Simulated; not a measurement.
# GeMo2: what a guessed cell relaxes into, part 2 of 3

The task: take a trial cell of GeMo2 to zero force and stress.

DFT PBE, scalar-relativistic, plane waves, PAW. Earlier steps stand in the parts before.

## 5. Full relaxation

The end of the coarse run is made exact in the group found at a tolerance of 0.06 Å and reduced to its primitive cell.

Contents of input.yaml:

```yaml
crystal:
  lattice:
    - [0.0, 2.9752755122, 2.9752755122]
    - [2.9752755122, 0.0, 2.9752755122]
    - [2.9752755122, 2.9752755122, 0.0]
  atoms:
    - { symbol: Ge, position: [0.0, 0.0, 0.0] }
    - { symbol: Mo, position: [0.25, 0.25, 0.25], spin: 0.38 }
    - { symbol: Mo, position: [0.75, 0.75, 0.75], spin: 0.38 }
basis:
  ecutwfc: 420
kpoints:
  mp_grid: { grid: [14, 14, 14] }
hamiltonian:
  xc: pbe
scf:
  occupations: { method: gaussian, width: 0.1 }
output:
  forces: true
  stress: true
  eigenvalues: true
  populations: true
magnetization:
  spin_polarized: true
relax:
  adjacent_minimum: "off"
  f_tol: 0.01
  max_steps: 80
  cell: { stress_tol: 0.05 }
```

Started as:

```sh
$ dft run input.yaml --threads 1 --pin off --max-ram 2560MiB --backend cpu --events-out ev --progress --plain --runs-dir out
```

What it wrote:

```text
Warning: RAYON_NUM_THREADS=1 ignored (pool sized by the plan → 1); use --threads N
Engine: dft, aarch64-unknown-linux-gnu
Pseudopotentials: kind: paw
Pseudopotential: Ge, paw, valence charge 14, recommended cutoff 420 eV (normal), Ge.paw
Pseudopotential: Mo, paw, valence charge 14, recommended cutoff 420 eV (normal), Mo.paw
Functional definition: PBE
  parameter kappa = 0.804
  parameter beta = 0.06672455060314922
  exchange = pbe_x(kappa = kappa, mu = beta*pi^2/3)
  correlation = pbe_c(beta = beta)
Crystal: 3 atoms, lattice volume = 52.676 Å³
Basis set: ecut = 420 eV, 965 PW (Γ), exchange–correlation on 60×60×60 points (8 copies of the dense FFT grid, shifted against one another)
Bands: 26, of which v1, the nominal top of the filled ones, is band 21 counted from 1 (20 counted from 0)
Symmetry: 48 space group operations
Space group: Fm-3m (ITA 225), of the structure as read, at distance tolerance 3.7e-5 Å
Magnetic group: BNS 225.116 (UNI 1618), of the structure as read, at distance tolerance 3.7e-5 Å
k-points: 104 of 2744
Non-local potential: Ge, projectors of the file, l = 0: 2, l = 1: 2, l = 2: 3, l = 3: 1
Non-local potential: Mo, projectors of the file, l = 0: 3, l = 1: 2, l = 2: 2, l = 3: 1
PAW form: soft (Blöchl's): semilocal exchange-correlation on the pseudo side does not see the compensation charge
PAW one-centre angular grid: Ge, 590 points (default); XC on 64 Gauss nodes
PAW one-centre angular grid: Mo, 590 points (default); XC on 64 Gauss nodes
Initial density: superposition of atomic densities (chi_scale 0.1, normalization cell)
Starting moments: Σ|m| = 0.76 μB on 2 of 3 sites
Initial wavefunctions: pseudopotential atomic-orbital guess
Functional: x = pbe(κ = 0.804, μ = 0.2195149727645171), c = pbe(β = 0.06672455060314922)
SCF iter   1: F=—  HF=-14206.821866 eV  |F-HF|=—  |Δ(HF+E_count)|=         —  Δρ=4.15e-2 (↑4.15e-2 ↓4.05e-2)  dr2=4.70e0  dr2_m=4.26e-3  M=0.641 μB ∫|m|=0.647 μB  β_m=0.30  ethr=3.10e-3  ⟨swp⟩=5.4  Hψ=21384  notcnv=0
Mixer restart at iter 1: flushing history
preconditioner: auto → Kerker (q_TF=auto, 2.627 Å⁻¹)  [metal: Δε(μ)=0.001 eV  Ē_g=13.663 eV  σ=0.100 eV  W_gap=0.01  n_scr=14 (ndim 8)  ℏωp=26.1 eV  f_vac=0.000  D(μ)=4.31/eV (n_scr^D=58)]
spin=Collinear: Kerker preconditioning applied to the charge; magnetization (m = ρ↑ − ρ↓) channel mixes plain (no charge-response kernel on spin).
SCF iter   2: F=—  HF=-14205.929685 eV  |F-HF|=—  |Δ(HF+E_count)|=   8.92e-1  Δρ=2.87e-2 (↑2.87e-2 ↓2.86e-2)  dr2=2.22e0  dr2_m=2.23e-3  M=0.634 μB ∫|m|=0.642 μB  β_m=0.62  ethr=3.10e-3  ⟨swp⟩=2.2  Hψ=8897  notcnv=0  defer=60
SCF iter   3: F=—  HF=-14205.175510 eV  |F-HF|=—  |Δ(HF+E_count)|=   7.54e-1  Δρ=5.07e-3 (↑4.91e-3 ↓5.07e-3)  dr2=2.87e-2  dr2_m=1.17e-4  M=0.611 μB ∫|m|=0.622 μB  β_m=0.80  ethr=3.10e-3  ⟨swp⟩=2.4  Hψ=10451  notcnv=0  defer=60
SCF iter   4: F=—  HF=-14205.212731 eV  |F-HF|=—  |Δ(HF+E_count)|=         —  Δρ=1.35e-3 (↑1.28e-3 ↓1.35e-3)  dr2=3.35e-3  dr2_m=1.56e-5  M=0.596 μB ∫|m|=0.607 μB  β_m=0.80  ethr=6.84e-5  ⟨swp⟩=2.8  Hψ=11820  notcnv=0  defer=53
Mixer restart at iter 4: flushing history
SCF iter   5: F=—  HF=-14205.211901 eV  |F-HF|=—  |Δ(HF+E_count)|=   8.30e-4  Δρ=8.65e-4 (↑8.56e-4 ↓8.65e-4)  dr2=1.34e-3  dr2_m=4.45e-6  M=0.592 μB ∫|m|=0.603 μB  β_m=0.67  ethr=7.99e-6  ⟨swp⟩=2.0  Hψ=8005  notcnv=0  defer=53
SCF iter   6: F=—  HF=-14205.210693 eV  |F-HF|=—  |Δ(HF+E_count)|=   1.21e-3  Δρ=4.41e-4 (↑4.15e-4 ↓4.41e-4)  dr2=5.54e-4  dr2_m=2.73e-6  M=0.591 μB ∫|m|=0.603 μB  β_m=0.83  ethr=3.18e-6  ⟨swp⟩=2.0  Hψ=7398  notcnv=0  defer=53
SCF iter   7: F=—  HF=-14205.210618 eV  |F-HF|=—  |Δ(HF+E_count)|=   7.49e-5  Δρ=8.77e-5 (↑8.51e-5 ↓8.77e-5)  dr2=2.56e-5  dr2_m=3.37e-7  M=0.586 μB ∫|m|=0.598 μB  β_m=0.92  ethr=1.32e-6  ⟨swp⟩=2.0  Hψ=6440  notcnv=0  defer=53
SCF iter   8: F=—  HF=-14205.210623 eV  |F-HF|=—  |Δ(HF+E_count)|=   5.19e-6  Δρ=3.58e-5 (↑2.80e-5 ↓3.58e-5)  dr2=8.94e-7  dr2_m=3.07e-7  M=0.584 μB ∫|m|=0.595 μB  β_m=0.96  ethr=6.09e-8  ⟨swp⟩=2.0  Hψ=6867  notcnv=0  defer=53
SCF iter   9: F=—  HF=-14205.210624 eV  |F-HF|=—  |Δ(HF+E_count)|=   8.53e-7  Δρ=2.31e-5 (↑2.03e-5 ↓2.31e-5)  dr2=2.28e-8  dr2_m=2.20e-7  M=0.582 μB ∫|m|=0.594 μB  β_m=0.98  ethr=2.13e-9  ⟨swp⟩=2.8  Hψ=9617  notcnv=0  defer=53
SCF iter  10: F=—  HF=-14205.210624 eV  |F-HF|=—  |Δ(HF+E_count)|=   1.59e-7  Δρ=1.65e-5 (↑1.65e-5 ↓1.55e-5)  dr2=2.84e-9  dr2_m=1.23e-7  M=0.581 μB ∫|m|=0.592 μB  β_m=0.99  ethr=5.42e-11  ⟨swp⟩=2.7  Hψ=10116  notcnv=0  defer=53
SCF iter  11: F=—  HF=-14205.210625 eV  |F-HF|=—  |Δ(HF+E_count)|=   1.50e-7  Δρ=5.45e-6 (↑5.45e-6 ↓4.15e-6)  dr2=8.18e-9  dr2_m=9.00e-9  M=0.577 μB ∫|m|=0.589 μB  β_m=0.99  ethr=6.76e-12  ⟨swp⟩=3.5  Hψ=14435  notcnv=0  defer=53
SCF iter  12: F=—  HF=-14205.210625 eV  |F-HF|=—  |Δ(HF+E_count)|=   1.69e-8  Δρ=9.03e-7 (↑6.93e-7 ↓9.03e-7)  dr2=6.51e-10  dr2_m=1.40e-10  M=0.576 μB ∫|m|=0.587 μB  β_m=1.00  ethr=6.76e-12  ⟨swp⟩=3.0  Hψ=11209  notcnv=0  defer=53
SCF iter  13: F=-14205.210625 eV  HF=-14205.210625 eV  |F-HF|=1.46e-11  |Δ(HF+E_count)|=  8.33e-10  Δρ=1.83e-7 (↑1.83e-7 ↓1.81e-7)  dr2=6.35e-11  dr2_m=1.38e-13  M=0.576 μB ∫|m|=0.587 μB  ethr=1.55e-12  ⟨swp⟩=2.2  Hψ=16962  notcnv=0
the search or the solves at the SCF's close seem to have found levels that the self-consistency loop had missed (the run counts 1). By its estimate they hold under 1e-12 electrons; where the run keeps them, the occupations were computed again with them
SCF 1 converged in 13 iterations: F = -14205.210625 eV  dr2 = 6.35e-11
relax step   1: F+E_penalty+E_count = -14205.21062463 eV  Δ(F+E_penalty+E_count) = +0.000e0 eV  max|allowed force component| = 2.467e-17 eV/Å  Δτ_max = 0.0000 Å  P = -0.245 GPa  Ω = 52.676 Å³  (13 SCF iters, dr2 threshold 1.00e-7 eV, accepted)
Crystal: 3 atoms, lattice volume = 52.542 Å³
Initial density: handed on by an earlier stage of this run
Starting moments: Σ|m| = 0.76 μB on 2 of 3 sites; this step starts from the density that it was given
Initial wavefunctions: those handed on with the density
iter 1 solved again at ethr=9.49e-8 eV; its pass at ethr=3.10e-3 eV (dr2=3.99e-5 eV) is discarded
SCF iter   1: F=—  HF=-14205.210646 eV  |F-HF|=—  |Δ(HF+E_count)|=         —  Δρ=1.82e-4 (↑1.82e-4 ↓9.09e-5)  dr2=3.61e-5  dr2_m=4.56e-6  M=0.571 μB ∫|m|=0.582 μB  β_m=0.65  ethr=9.49e-8  ⟨swp⟩=2.0  Hψ=25321  notcnv=0
preconditioner: auto → Kerker (q_TF=auto, 2.286 Å⁻¹)  [metal: Δε(μ)=0.003 eV  Ē_g=13.067 eV  σ=0.100 eV  W_gap=0.02  n_scr=14 (ndim 8)  ℏωp=26.1 eV  f_vac=0.000  D(μ)=5.03/eV (n_scr^D=58)]
spin=Collinear: Kerker preconditioning applied to the charge; magnetization (m = ρ↑ − ρ↓) channel mixes plain (no charge-response kernel on spin).
SCF iter   2: F=—  HF=-14205.210644 eV  |F-HF|=—  |Δ(HF+E_count)|=   1.87e-6  Δρ=8.47e-5 (↑8.47e-5 ↓8.17e-5)  dr2=2.33e-6  dr2_m=2.62e-6  M=0.569 μB ∫|m|=0.580 μB  β_m=0.60  ethr=8.59e-8  ⟨swp⟩=2.0  Hψ=7023  notcnv=0
SCF iter   3: F=—  HF=-14205.210668 eV  |F-HF|=—  |Δ(HF+E_count)|=   2.38e-5  Δρ=7.37e-5 (↑5.25e-5 ↓7.37e-5)  dr2=7.12e-7  dr2_m=1.82e-6  M=0.566 μB ∫|m|=0.577 μB  β_m=0.80  ethr=5.55e-9  ⟨swp⟩=2.2  Hψ=8049  notcnv=0
SCF iter   4: F=—  HF=-14205.210678 eV  |F-HF|=—  |Δ(HF+E_count)|=   9.97e-6  Δρ=6.04e-5 (↑4.51e-5 ↓6.04e-5)  dr2=3.93e-7  dr2_m=1.31e-6  M=0.563 μB ∫|m|=0.575 μB  β_m=0.87  ethr=1.69e-9  ⟨swp⟩=2.1  Hψ=9408  notcnv=0
SCF iter   5: F=—  HF=-14205.210680 eV  |F-HF|=—  |Δ(HF+E_count)|=   2.09e-6  Δρ=3.99e-5 (↑3.99e-5 ↓3.73e-5)  dr2=3.01e-8  dr2_m=7.10e-7  M=0.559 μB ∫|m|=0.570 μB  β_m=0.44  ethr=9.35e-10  ⟨swp⟩=2.3  Hψ=9973  notcnv=0
SCF iter   6: F=—  HF=-14205.210680 eV  |F-HF|=—  |Δ(HF+E_count)|=   5.94e-8  Δρ=3.09e-5 (↑3.09e-5 ↓2.03e-5)  dr2=1.52e-7  dr2_m=3.04e-7  M=0.554 μB ∫|m|=0.565 μB  β_m=0.98  ethr=7.18e-11  ⟨swp⟩=3.3  Hψ=12550  notcnv=0
SCF iter   7: F=—  HF=-14205.210681 eV  |F-HF|=—  |Δ(HF+E_count)|=   1.32e-6  Δρ=3.08e-6 (↑2.31e-6 ↓3.08e-6)  dr2=1.46e-8  dr2_m=1.05e-9  M=0.547 μB ∫|m|=0.558 μB  β_m=0.99  ethr=7.18e-11  ⟨swp⟩=3.2  Hψ=13903  notcnv=0
SCF iter   8: F=-14205.210681 eV  HF=-14205.210681 eV  |F-HF|=2.17e-8  |Δ(HF+E_count)|=   3.03e-8  Δρ=2.94e-6 (↑2.90e-6 ↓2.94e-6)  dr2=2.69e-8  dr2_m=1.05e-11  M=0.547 μB ∫|m|=0.557 μB  ethr=3.48e-11  ⟨swp⟩=2.0  Hψ=16208  notcnv=0
SCF 2 converged in 8 iterations: F = -14205.210681 eV  dr2 = 2.69e-8
relax step   2: F+E_penalty+E_count = -14205.21068132 eV  Δ(F+E_penalty+E_count) = -5.669e-5 eV  max|allowed force component| = 1.696e-16 eV/Å  Δτ_max = 0.0000 Å  P = +0.189 GPa  Ω = 52.542 Å³  energy of the carried Pulay correction = +3.279e-5 eV  (8 SCF iters, dr2 threshold 1.50e-7 eV, accepted)
Crystal: 3 atoms, lattice volume = 52.600 Å³
iter 1 solved again at ethr=1.91e-8 eV; its pass at ethr=3.10e-3 eV (dr2=8.00e-6 eV) is discarded
SCF iter   1: F=—  HF=-14205.210696 eV  |F-HF|=—  |Δ(HF+E_count)|=         —  Δρ=7.90e-5 (↑7.90e-5 ↓3.93e-5)  dr2=7.33e-6  dr2_m=7.90e-7  M=0.549 μB ∫|m|=0.559 μB  β_m=0.65  ethr=1.91e-8  ⟨swp⟩=2.0  Hψ=25306  notcnv=0
preconditioner: auto → Kerker (q_TF=auto, 2.285 Å⁻¹)  [metal: Δε(μ)=0.004 eV  Ē_g=13.053 eV  σ=0.100 eV  W_gap=0.02  n_scr=14 (ndim 8)  ℏωp=26.1 eV  f_vac=0.000  D(μ)=5.09/eV (n_scr^D=58)]
spin=Collinear: Kerker preconditioning applied to the charge; magnetization (m = ρ↑ − ρ↓) channel mixes plain (no charge-response kernel on spin).
SCF iter   2: F=—  HF=-14205.210695 eV  |F-HF|=—  |Δ(HF+E_count)|=   1.13e-6  Δρ=3.72e-5 (↑3.72e-5 ↓3.48e-5)  dr2=4.89e-7  dr2_m=4.81e-7  M=0.550 μB ∫|m|=0.560 μB  β_m=0.60  ethr=1.75e-8  ⟨swp⟩=2.0  Hψ=7021  notcnv=0
SCF iter   3: F=—  HF=-14205.210699 eV  |F-HF|=—  |Δ(HF+E_count)|=   4.32e-6  Δρ=3.22e-5 (↑2.28e-5 ↓3.22e-5)  dr2=1.40e-7  dr2_m=3.46e-7  M=0.551 μB ∫|m|=0.562 μB  β_m=0.80  ethr=1.16e-9  ⟨swp⟩=2.1  Hψ=7494  notcnv=0
SCF iter   4: F=—  HF=-14205.210701 eV  |F-HF|=—  |Δ(HF+E_count)|=   1.73e-6  Δρ=2.68e-5 (↑2.03e-5 ↓2.68e-5)  dr2=7.29e-8  dr2_m=2.61e-7  M=0.552 μB ∫|m|=0.563 μB  β_m=0.90  ethr=3.34e-10  ⟨swp⟩=2.0  Hψ=9171  notcnv=0
SCF iter   5: F=—  HF=-14205.210701 eV  |F-HF|=—  |Δ(HF+E_count)|=   3.99e-7  Δρ=1.80e-5 (↑1.80e-5 ↓1.67e-5)  dr2=6.64e-9  dr2_m=1.44e-7  M=0.554 μB ∫|m|=0.565 μB  β_m=0.73  ethr=1.74e-10  ⟨swp⟩=2.4  Hψ=10010  notcnv=0
SCF iter   6: F=—  HF=-14205.210701 eV  |F-HF|=—  |Δ(HF+E_count)|=   7.93e-8  Δρ=1.18e-5 (↑1.18e-5 ↓4.30e-6)  dr2=9.52e-8  dr2_m=2.36e-8  M=0.558 μB ∫|m|=0.569 μB  β_m=0.98  ethr=1.58e-11  ⟨swp⟩=3.0  Hψ=13856  notcnv=0
SCF iter   7: F=—  HF=-14205.210701 eV  |F-HF|=—  |Δ(HF+E_count)|=   3.45e-7  Δρ=1.36e-6 (↑1.02e-6 ↓1.36e-6)  dr2=3.14e-9  dr2_m=1.56e-10  M=0.559 μB ∫|m|=0.570 μB  β_m=0.99  ethr=1.58e-11  ⟨swp⟩=3.5  Hψ=12926  notcnv=0
SCF iter   8: F=-14205.210701 eV  HF=-14205.210701 eV  |F-HF|=3.85e-9  |Δ(HF+E_count)|=   7.19e-9  Δρ=1.26e-6 (↑1.19e-6 ↓1.26e-6)  dr2=4.78e-9  dr2_m=4.04e-12  M=0.560 μB ∫|m|=0.571 μB  ethr=7.48e-12  ⟨swp⟩=1.4  Hψ=14681  notcnv=0
SCF 3 converged in 8 iterations: F = -14205.210701 eV  dr2 = 4.78e-9
relax step   3: F+E_penalty+E_count = -14205.21070139 eV  Δ(F+E_penalty+E_count) = -2.007e-5 eV  max|allowed force component| = 1.326e-16 eV/Å  Δτ_max = 0.0000 Å  P = -0.000 GPa  Ω = 52.600 Å³  energy of the carried Pulay correction = +1.854e-5 eV  (8 SCF iters, dr2 threshold 8.89e-8 eV, accepted)
Initial wavefunctions: pseudopotential atomic-orbital guess (no wavefunctions were taken with the density)
iter 1 solved again at ethr=8.52e-8 eV; its pass at ethr=3.10e-3 eV (dr2=3.58e-5 eV) is discarded
SCF iter   1: F=—  HF=-14205.210677 eV  |F-HF|=—  |Δ(HF+E_count)|=         —  Δρ=1.85e-6 (↑1.85e-6 ↓1.82e-6)  dr2=2.89e-9  dr2_m=9.46e-12  M=0.560 μB ∫|m|=0.571 μB  β_m=0.65  ethr=8.52e-8  ⟨swp⟩=3.6  Hψ=36256  notcnv=0
eigensolver tolerance schedule: the retry pair's looser diagonalisation over-reported the residual by 12375.73 of it (diagonalisation noise at 0.52 of the residual, at the tolerance the schedule requests for it); recorded, not acted on — ethr = c·dr2/N_el stays at c = 1.0e-1
preconditioner: auto → Kerker (q_TF=auto, 2.285 Å⁻¹)  [metal: Δε(μ)=0.003 eV  Ē_g=13.060 eV  σ=0.100 eV  W_gap=0.02  n_scr=14 (ndim 8)  ℏωp=26.1 eV  f_vac=0.000  D(μ)=5.07/eV (n_scr^D=58)]
spin=Collinear: Kerker preconditioning applied to the charge; magnetization (m = ρ↑ − ρ↓) channel mixes plain (no charge-response kernel on spin).
SCF iter   2: F=—  HF=-14205.210677 eV  |F-HF|=—  |Δ(HF+E_count)|=   5.83e-8  Δρ=8.82e-7 (↑8.53e-7 ↓8.82e-7)  dr2=4.49e-10  dr2_m=5.66e-12  M=0.560 μB ∫|m|=0.571 μB  β_m=0.55  ethr=6.88e-12  ⟨swp⟩=2.9  Hψ=11656  notcnv=0
SCF iter   3: F=—  HF=-14205.210677 eV  |F-HF|=—  |Δ(HF+E_count)|=  7.37e-10  Δρ=4.10e-7 (↑3.21e-7 ↓4.10e-7)  dr2=1.38e-10  dr2_m=6.65e-12  M=0.560 μB ∫|m|=0.571 μB  β_m=0.61  ethr=1.07e-12  ⟨swp⟩=2.1  Hψ=7198  notcnv=0
SCF iter   4: F=—  HF=-14205.210677 eV  |F-HF|=—  |Δ(HF+E_count)|=  1.58e-10  Δρ=1.60e-7 (↑1.20e-7 ↓1.60e-7)  dr2=9.33e-12  dr2_m=5.82e-12  M=0.560 μB ∫|m|=0.571 μB  β_m=0.80  ethr=1.00e-12  ⟨swp⟩=2.0  Hψ=6802  notcnv=0
SCF iter   5: F=-14205.210677 eV  HF=-14205.210677 eV  |F-HF|=0.00e0  |Δ(HF+E_count)|=  7.28e-12  Δρ=8.12e-8 (↑8.12e-8 ↓3.59e-8)  dr2=5.18e-12  dr2_m=8.08e-13  M=0.560 μB ∫|m|=0.571 μB  ethr=1.00e-12  ⟨swp⟩=4.0  Hψ=21918  notcnv=0
SCF 4 converged in 5 iterations: F = -14205.210677 eV  dr2 = 5.18e-12
relax step   4: F+E_penalty+E_count = -14205.21067687 eV  Δ(F+E_penalty+E_count) = +2.452e-5 eV  max|allowed force component| = 1.110e-16 eV/Å  Δτ_max = 0.0000 Å  P = -0.000 GPa  Ω = 52.600 Å³  stress off target by 3.24e-5 GPa  SCF on the basis re-selected at this cell (its energy is not comparable with the rows above)  (5 SCF iters)
basis re-selected at this cell: Δ(F+E_penalty+E_count) = +2.452e-5 eV, ΔP = +0.000 GPa vs the last step (what re-selecting the basis moved, of the pressure what is left beyond the Pulay correction that the steps carried, after the strain that the cell walked since its last selection, with what the two solves' SCF thresholds leave and, on support functions, any second-order correction that the steps lacked; it is no measure of the basis error at this ecutwfc). This SCF's stress stands 3.24e-5 GPa from its target on what of the cell is left free (relax.cell.stress_tol is 5.00e-2 GPa) and its largest allowed force component is 1.11e-16 eV/Å (relax.f_tol is 1.00e-2 eV/Å): within both
SCF converged after 5 iterations
Magnetization: 0.5596 μB (21.2798 up, 20.7202 down)
Absolute magnetization: 0.5710 μB (∫|ρ↑−ρ↓|, with the PAW one-centre terms)
Spin contamination: 0.0015 ħ² per cell (⟨S²⟩ above its minimum at these occupations)
Per-site moments (μB) at R_I (Å): [(0.002746002194746097, 1.0623626368394865), (0.2131592367589048, 1.0623626368394865), (0.21315923675890483, 1.0623626368394865)]
Free energy (F): -14205.210677 eV
Harris-Foulkes:  -14205.210677 eV  (|F-HF|=0.00e0)
Internal energy: -14205.185348 eV  (E = F + TS)
E sigma→0 (E₀):  -14205.198012 eV
Entropy (-TS):   -0.025329 eV (-8.443 meV/atom)
Fermi energy:    16.128967 eV
--- Per-component energies (eV) ---
  E_band       = -282.243084
  E_kinetic    = 994.801623
  E_local      = -4141.488021  (includes V_loc(G=0)·N_el)
  E_nonlocal   = 708.723367
  E_hartree    = 1640.727752
  E_xc         = -441.835429
  E_vxc        = -521.746245  (∫ρ·V_xc dr)
  E_paw        = -8424.478712  (= ΣΔE_a)
  E_vpaw       = -603.989630  (= ΣTr[D̂ρ^β])
  E_aug_tail   = 0.000419  (compensation charges beyond the density's cutoff)
  E_ewald      = -4541.636346
  E_smearing   = -0.025329  (= −TS)
  E_closure    = -0.000000  (closes the sum)
  Σ components = -14205.210677   (vs F -14205.210677, Δ=0.00e0)
--- Forces (eV/Å), atoms counted from 1 ---
  atom   1  Ge     0.00000000    -0.00000000    -0.00000000
  atom   2  Mo    -0.00000000     0.00000000     0.00000000
  atom   3  Mo     0.00000000    -0.00000000    -0.00000000
  max |Σ_I F_I| component: 3.24e-17 eV/Å
--- Stress (GPa, compression-positive) ---
       -0.000032      -0.000000       0.000000
       -0.000000      -0.000032       0.000000
        0.000000       0.000000      -0.000032
  P = ⅓ Tr σ = -0.0000 GPa (-0.000 kbar)
--- Band table (eV; the first three rows and the last of 208) ---
  k-point 0 ↑: bands = ["-44.9499", "-44.8243", "-19.1820", "-19.1820", "-19.1820", "-18.8325", "-18.8325", "-18.8325", "-7.9955", "-7.9955", "-7.9955", "-7.9712", "-7.9712", "5.4381", "11.4078", "11.4078", "11.4078", "12.9080", "12.9080", "17.6579", "17.6579", "17.6579", "18.2673", "19.4208", "19.4208", "22.4470"]
  k-point 1 ↑: bands = ["-44.9482", "-44.8259", "-19.1783", "-19.1779", "-19.1779", "-18.8385", "-18.8372", "-18.8372", "-7.9965", "-7.9958", "-7.9958", "-7.9711", "-7.9711", "5.4925", "11.3826", "11.4509", "11.4509", "12.9541", "12.9541", "17.5264", "17.5854", "17.5854", "18.4344", "19.1787", "19.1787", "21.7524"]
  k-point 2 ↑: bands = ["-44.9435", "-44.8304", "-19.1674", "-19.1658", "-19.1658", "-18.8556", "-18.8510", "-18.8510", "-7.9992", "-7.9967", "-7.9967", "-7.9706", "-7.9706", "5.6488", "11.3251", "11.5768", "11.5768", "13.0923", "13.0923", "17.1743", "17.3716", "17.3716", "18.6089", "18.6089", "18.8992", "20.6927"]
  k-point 103 ↓: bands = ["-44.7274", "-44.7182", "-19.0991", "-19.0783", "-18.8851", "-18.7868", "-18.5962", "-18.5834", "-8.0111", "-8.0086", "-8.0040", "-7.9688", "-7.9678", "7.0382", "11.6153", "12.2067", "13.2828", "14.2972", "14.3315", "14.5613", "16.0528", "16.1083", "16.8241", "16.8713", "17.3730", "19.8687"]
--- Relaxed structure (3 steps of the walk, 3 accepted, 1 SCFs on fresh bases) ---
  F+E_penalty+E_count = -14205.21067687 eV   max|allowed force component| = 1.110e-16 eV/Å   (the final SCF, on the basis selected at the relaxed cell)
  cell:  # Å, volume = 52.5999 Å³
    - [1.0797809874397872e-35, 2.9738441423334696, 2.9738441423334696]
    - [2.9738441423334696, -3.076629421815764e-34, 2.9738441423334696]
    - [2.9738441423334696, 2.9738441423334696, -7.643058049343384e-34]
  atoms:
    - { symbol: Ge, position: [2.1702097261946113e-35, -1.246156328096522e-35, 2.2800565813688385e-35] }
    - { symbol: Mo, position: [0.25, 0.25, 0.25] }
    - { symbol: Mo, position: [0.7500000000000001, 0.7500000000000001, 0.7500000000000001] }
--- Löwdin populations: 3 sites ---
  site symbol       q [e]    m [muB]
     0     Ge     14.2847    -0.0151
     1     Mo     13.7881     0.2858
     2     Mo     13.7881     0.2858
  spilling = 0.003313 (of n_electrons = 42.000000)
```

Run time: 59 s. Hardware: 1 thread of Arm Neoverse V2, shared host; peak memory 0.5 GiB.

Step by step:

| step | E - E(step 1) (eV/cell) | largest force component (eV/Å) | pressure (GPa) | volume (Å³) |
| --- | --- | --- | --- | --- |
| 1 | 0.0000 | 0.0000 | -0.24 | 52.68 |
| 2 | -0.0001 | 0.0000 | 0.19 | 52.54 |
| 3 | -0.0001 | 0.0000 | 0.00 | 52.60 |
| 4 | -0.0001 | 0.0000 | 0.00 | 52.60 |

Step 1 is the start. Step 4 repeats the geometry before it on a plane-wave basis chosen anew for that cell, so its energy need not be comparable with the rows above.

Lengths and angles in the start's conventional setting:

|  | before | after | change |
| --- | --- | --- | --- |
| a (Å) | 5.951 | 5.948 | 0.0 % |
| b (Å) | 5.951 | 5.948 | 0.0 % |
| c (Å) | 5.951 | 5.948 | 0.0 % |
| volume (Å³/atom) | 17.56 | 17.53 | -0.1 % |
| shortest distance (Å) | 2.577 | 2.575 | 0.0 % |
| space group (0.01 Å) | Fm-3m | Fm-3m | same |

The run keeps the 48 symmetry operations of the start, so it could not have lowered the symmetry.

By site:

| atom | moment in the atom's sphere (μB) | Löwdin electrons |
| --- | --- | --- |
| Ge1 | 0.00 | 14.28 |
| Mo2 | 0.21 | 13.79 |
| Mo3 | 0.21 | 13.79 |

(Part 2 of 3 ends here.)
